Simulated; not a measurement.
# CHGeSi (doublet): correlated methods under varied settings at a displaced geometry (v1)

Aim: run CHGeSi (doublet) at one geometry under a spread of methods and options, and see what each costs and gives.

Method: the settings change from run to run; program: unnamed code, Gaussian basis.

19 further runs of the same task are left out: 6 that didn't finish, 13 set aside as unsound or not needed.

## 1. What is computed

The geometry is a PBE0/def2-TZVP stationary point (not a proven minimum) with its atoms shifted at random (size 0.040 Å). No spin-orbit coupling is included. The filled d shell of Ge may be among the frozen orbitals whatever the setting's name suggests; the logs give the count.

4 atoms, charge 0, spin multiplicity 2.

Atoms are counted from 1 here; the program's logs count them from 0.

Bond lengths: C1–Ge2 1.893 Å, C1–Si3 1.803 Å, C1–H4 1.105 Å, Ge2–Si3 2.554 Å. Angles: Ge2–C1–Si3 87.4°, Ge2–C1–H4 127.5°, Si3–C1–H4 145.1°, C1–Ge2–Si3 44.9°, C1–Si3–Ge2 47.8°.

## 2. HF/cc-pVDZ

Contents of in.yaml:

```yaml
crystal:
  periodic: [false, false, false]
  atoms:
    - {symbol: C, position_ang: [-0.010612, -1.092394, -0.702615]}
    - {symbol: Ge, position_ang: [-0.011445, 0.062398, 0.797084]}
    - {symbol: Si, position_ang: [0.036519, 0.384598, -1.735930]}
    - {symbol: H, position_ang: [-0.066258, -2.196351, -0.701245]}
basis:
  gaussian: {orbitals: cc-pVDZ}
magnetization: {spin_polarized: false, initial_magnetization: 1}
hamiltonian: {xc: hf}
scf: {lower_state_search: off}
output: {orbitals: {seedname: orbitals}}
```

Started as:

```bash
$ dft run in.yaml --threads 1 --pin off --events-out ev --progress --plain --max-ram 2393MiB
```

Log:

```text
Functional definition: HF
  name "HF"
  cite "Fock, Z. Phys. 61, 126 (1930) doi:10.1007/BF01340294"
  parent pbe
  exchange = exact_x
  correlation = 0
these checks for a lower state are left out or cut short: stability, starts, cluster_reference, orbital_swaps, neighbouring_geometries, increment
691 factors; integrals over basis functions are off by at most 7.2e-4 eV
mean field evaluation 1: about -65376.3290 eV, gradient 2.9e1 eV
mean field evaluation 2: about -65376.3353 eV, gradient 2.9e1 eV
mean field evaluation 4: about -65378.8503 eV, gradient 2.7e0 eV
mean field evaluation 8: about -65378.9040 eV, gradient 2.4e-3 eV
mean field -65378.90396743 eV, -2402.6304053904 hartree, gradient 3.1e-6 eV, S^2 0.750000; 0 other end points of the search recorded, 0 dependent functions left out
reference -65378.90396743 eV, -2402.6304053904 hartree; 27, 26 occupied and 37, 38 virtual orbitals, 691 factors
Total energy: -65378.90396743 eV, -2402.6304053904 hartree
Checks for a lower state left out: stability, starts, cluster_reference, orbital_swaps, neighbouring_geometries, increment
```

It took 0.81 s on 1 thread of Intel Xeon Platinum 8488C, shared host.

## 3. MRCISD+Q(relaxed)(3,2)/STO-3G

in.yaml, as its differences from that of step 2:

```diff
@@ -8,6 +8,4 @@
 basis:
-  gaussian: {orbitals: cc-pVDZ}
+  gaussian: {orbitals: STO-3G}
 magnetization: {spin_polarized: false, initial_magnetization: 1}
-hamiltonian: {xc: hf}
-scf: {lower_state_search: off}
-output: {orbitals: {seedname: orbitals}}
+correlation: {method: fic_mrcisd_q_relaxed, electrons: outside_noble_gas, active_space: {window: {electrons: 3, orbitals: 2}}}
```

The command is unchanged.

Log (excerpt; [...] marks lines left out):

```text
Functional definition: HF
  name "HF"
  cite "Fock, Z. Phys. 61, 126 (1930) doi:10.1007/BF01340294"
  parent pbe
[...]
352 factors; integrals over basis functions are off by at most 4.7e-5 eV
[...]
mean field -64632.02770272 eV, -2375.1832089131 hartree, gradient 1.6e-6 eV, S^2 0.750000; 1 other end points of the search recorded, 0 dependent functions left out
reference -64632.02770272 eV, -2375.1832089131 hartree; 27, 26 occupied and 6, 7 virtual orbitals, 352 factors
state -64632.02770272 eV, -2375.1832089131 hartree
contracted CI cycle   1: correlation 0.00000000 eV, 0.0000000000 hartree, residual 1.32e1 eV
contracted CI cycle   2: correlation -3.93754905 eV, -0.1447022586 hartree, residual 3.02e0 eV
contracted CI cycle   3: correlation -4.21445784 eV, -0.1548784688 hartree, residual 8.91e-1 eV
contracted CI cycle   4: correlation -4.24176872 eV, -0.1558821254 hartree, residual 3.71e-1 eV
contracted CI cycle   5: correlation -4.24670450 eV, -0.1560635117 hartree, residual 1.32e-1 eV
contracted CI cycle   6: correlation -4.24730342 eV, -0.1560855218 hartree, residual 4.48e-2 eV
contracted CI cycle   7: correlation -4.24737427 eV, -0.1560881255 hartree, residual 1.57e-2 eV
contracted CI cycle   8: correlation -4.24738274 eV, -0.1560884368 hartree, residual 4.98e-3 eV
contracted CI cycle   9: correlation -4.24738365 eV, -0.1560884700 hartree, residual 2.10e-3 eV
contracted CI cycle  10: correlation -4.24738385 eV, -0.1560884776 hartree, residual 1.01e-3 eV
state -64632.02770272 eV, -2375.1832089131 hartree; corrected -64636.81117342 eV, -2375.3589982190 hartree
WARN: 1 active orbitals are nearly empty or full. The corrections depend on them more than the energy does, and are more stable in an active space without them
Total energy: -64636.81117342 eV, -2375.3589982190 hartree
```

It took 0.72 s on 1 thread of Intel Xeon Platinum 8488C, shared host.

From the report: 2 determinants; active occupations 2.00, 1.00. The report marks this result as in doubt.

## 4. BCCD on ROHF/STO-3G

in.yaml, as its differences from that of step 3:

```diff
@@ -10,2 +10,3 @@
 magnetization: {spin_polarized: false, initial_magnetization: 1}
-correlation: {method: fic_mrcisd_q_relaxed, electrons: outside_noble_gas, active_space: {window: {electrons: 3, orbitals: 2}}}
+correlation: {method: bccd, electrons: outside_noble_gas}
+output: {forces: true}
```

The command is unchanged.

Log (excerpt; [...] marks lines left out):

```text
Functional definition: HF
  name "HF"
  cite "Fock, Z. Phys. 61, 126 (1930) doi:10.1007/BF01340294"
  parent pbe
[...]
352 factors; integrals over basis functions are off by at most 4.7e-5 eV
[...]
mean field -64632.02770272 eV, -2375.1832089131 hartree, gradient 1.6e-6 eV, S^2 0.750000; 1 other end points of the search recorded, 0 dependent functions left out
[...]
20 core orbitals not correlated, not the lowest: weight in the atoms' cores, before any rotation towards them, 0.588 or more for the frozen orbitals, at most 0.417 for the correlated occupied ones
reference -64632.02770272 eV, -2375.1832089131 hartree; 7, 6 occupied and 6, 7 virtual orbitals, 352 factors
second order -4.14401739 eV of doubles, -0.04376309 eV of singles
cycle   1  -4.34597787 eV  change   -1.6e-1 eV  update   8.8e-2
[...]
cycle  18  -4.64441566 eV  change   -7.4e-7 eV  update   8.5e-7
WARN: the results are in doubt because among natural orbitals full CI differs from the method by -0.110 eV
[...]
Total energy: -64636.67211838 eV, -2375.3538880405 hartree
Atom 0 at    -0.010612    -1.092394    -0.702615 Å, force    -0.039388     2.690310     1.245748 eV/Å
Atom 1 at    -0.011445     0.062398     0.797084 Å, force     0.051379    -1.002160    -3.231103 eV/Å
Atom 2 at     0.036519     0.384598    -1.735930 Å, force    -0.057359    -1.656461     2.375729 eV/Å
Atom 3 at    -0.066258    -2.196351    -0.701245 Å, force     0.045369    -0.031690    -0.390373 eV/Å
Dipole moment:    -0.001990    -0.039299    -0.223762 e Å
In doubt: among natural orbitals full CI differs from the method by -0.110 eV
```

Wall time 1.8 s (1 thread of Intel Xeon Platinum 8488C, shared host).

From the report: correlation -4.6444 eV; largest double amplitude 0.15. Mind the lines of doubt at the end of the log.

## 5. MP2 on ROHF/6-31G*

in.yaml, as its differences from that of step 4:

```diff
@@ -8,5 +8,4 @@
 basis:
-  gaussian: {orbitals: STO-3G}
+  gaussian: {orbitals: "6-31G*"}
 magnetization: {spin_polarized: false, initial_magnetization: 1}
-correlation: {method: bccd, electrons: outside_noble_gas}
-output: {forces: true}
+correlation: {method: mp2, electrons: outside_noble_gas}
```

Same command.

Log (excerpt; [...] marks lines left out):

```text
Functional definition: HF
  name "HF"
  cite "Fock, Z. Phys. 61, 126 (1930) doi:10.1007/BF01340294"
  parent pbe
[...]
650 factors; integrals over basis functions are off by at most 8.6e-4 eV
[...]
mean field -65371.37902409 eV, -2402.3538688232 hartree, gradient 2.4e-6 eV, S^2 0.750000; 3 other end points of the search recorded, 0 dependent functions left out
[...]
20 core orbitals not correlated: weight in the atoms' cores, before any rotation towards them, 0.999 or more for the frozen orbitals, at most 0.001 for the correlated occupied ones
reference -65371.37902409 eV, -2402.3538688232 hartree; 7, 6 occupied and 44, 45 virtual orbitals, 650 factors
second order -7.48443615 eV of doubles, -0.05915228 eV of singles
Total energy: -65378.92261252 eV, -2402.6310905847 hartree
```

Run time: 4.4 s. Hardware: 1 thread of Intel Xeon Platinum 8488C, shared host.

## 6. CISD/6-31G

in.yaml, as its differences from that of step 5:

```diff
@@ -8,4 +8,5 @@
 basis:
-  gaussian: {orbitals: "6-31G*"}
+  gaussian: {orbitals: 6-31G}
 magnetization: {spin_polarized: false, initial_magnetization: 1}
-correlation: {method: mp2, electrons: outside_noble_gas}
+correlation: {active_space: {ras: {orbitals: [6, 1, 26], electrons: 13, max_holes: 2, max_particles: 2}, fixed_orbitals: true}}
+accuracy: high
```

Launched as before.

Log:

```text
Functional definition: HF
  name "HF"
  cite "Fock, Z. Phys. 61, 126 (1930) doi:10.1007/BF01340294"
  parent pbe
  exchange = exact_x
  correlation = 0
1035 factors; integrals over basis functions are off by at most 4.3e-9 eV
mean field evaluation 1: about -65366.9050 eV, gradient 2.5e1 eV
mean field evaluation 2: about -65366.9793 eV, gradient 2.5e1 eV
mean field evaluation 4: about -65368.9214 eV, gradient 2.2e0 eV
mean field evaluation 8: about -65368.9535 eV, gradient 1.9e-1 eV
mean field evaluation 16: about -65368.9542 eV, gradient 7.4e-8 eV
mean field evaluation 32: about -65367.2580 eV, gradient 9.8e-1 eV
mean field -65368.95422092 eV, -2402.2647589503 hartree, gradient 7.4e-8 eV, S^2 0.750000; 3 other end points of the search recorded, 0 dependent functions left out
reference -65368.95422092 eV, -2402.2647589503 hartree; 27, 26 occupied and 26, 27 virtual orbitals, 1035 factors
state -65373.97130171 eV, -2402.4491332687 hartree
Total energy: -65373.97130171 eV, -2402.4491332687 hartree
```

Run time: 3.7 s. Hardware: 1 thread of Intel Xeon Platinum 8488C, shared host.

From the report: 63,759 determinants.

## 7. MP2 on UHF/cc-pVDZ

Contents of in.yaml:

```yaml
crystal:
  periodic: [false, false, false]
  atoms:
    - {symbol: C, position_ang: [-0.010612, -1.092394, -0.702615]}
    - {symbol: Ge, position_ang: [-0.011445, 0.062398, 0.797084]}
    - {symbol: Si, position_ang: [0.036519, 0.384598, -1.735930]}
    - {symbol: H, position_ang: [-0.066258, -2.196351, -0.701245]}
basis:
  gaussian: {orbitals: cc-pVDZ}
magnetization: {spin_polarized: true, initial_magnetization: 1}
correlation: {method: mp2, electrons: valence}
scf: {lower_state_search: full}
```

Same command.

Log (excerpt; [...] marks lines left out):

```text
Functional definition: HF
  name "HF"
  cite "Fock, Z. Phys. 61, 126 (1930) doi:10.1007/BF01340294"
  parent pbe
[...]
691 factors; integrals over basis functions are off by at most 7.2e-4 eV
[...]
mean field -65379.04594300 eV, -2402.6356228964 hartree, gradient 2.9e-6 eV, S^2 0.805703; 13 other end points of the search recorded, 0 dependent functions left out
15 core orbitals not correlated: weight in the atoms' cores, before any rotation towards them, 1.000 or more for the frozen orbitals, at most 0.000 for the correlated occupied ones
reference -65379.04594300 eV, -2402.6356228964 hartree; 12, 11 occupied and 37, 38 virtual orbitals, 691 factors
second order -8.07051635 eV of doubles, -0.00000000 eV of singles
Total energy: -65387.11645936 eV, -2402.9322089020 hartree
```

Wall time 5.5 s (1 thread of Intel Xeon Platinum 8488C, shared host).

From the report: ⟨S²⟩ of the determinant 0.806 (pure doublet: 0.75).

## 8. All runs side by side

Where basis and cores are those of an earlier UCCSDT(Q)/cc-pVDZ run (-65387.9379 eV), and the state is the same kind, the miss against it is given. † marks a result that the program doubts.

```csv
level,correlated,functions,energy (eV),from UCCSDT(Q) (meV),time
HF/cc-pVDZ,,64,-65378.9040,9033.9,0.81 s
"MRCISD+Q(relaxed)(3,2)/STO-3G †",outside noble gas,33,-64636.8112,,0.72 s
BCCD on ROHF/STO-3G †,outside noble gas,33,-64636.6721,,1.8 s
MP2 on ROHF/6-31G*,outside noble gas,71,-65378.9226,,4.4 s
CISD/6-31G,outside noble gas,53,-65373.9713,,3.7 s
MP2 on UHF/cc-pVDZ,valence,64,-65387.1165,,5.5 s
```

## 9. Results

| quantity | value |
| --- | --- |
| runs | 6 |
| quickest | MRCISD+Q(relaxed)(3,2)/STO-3G †, 0.72 s |
| slowest | MP2 on UHF/cc-pVDZ, 5.5 s |

What this shows: Total energies in different bases, with other cores or another treatment of relativity can't be set against each other. MP2 on UHF/cc-pVDZ took 8 times as long as MRCISD+Q(relaxed)(3,2)/STO-3G †; the jobs differ in more than the method. Hartree-Fock, CASSCF and CASCI lack dynamic correlation by design.
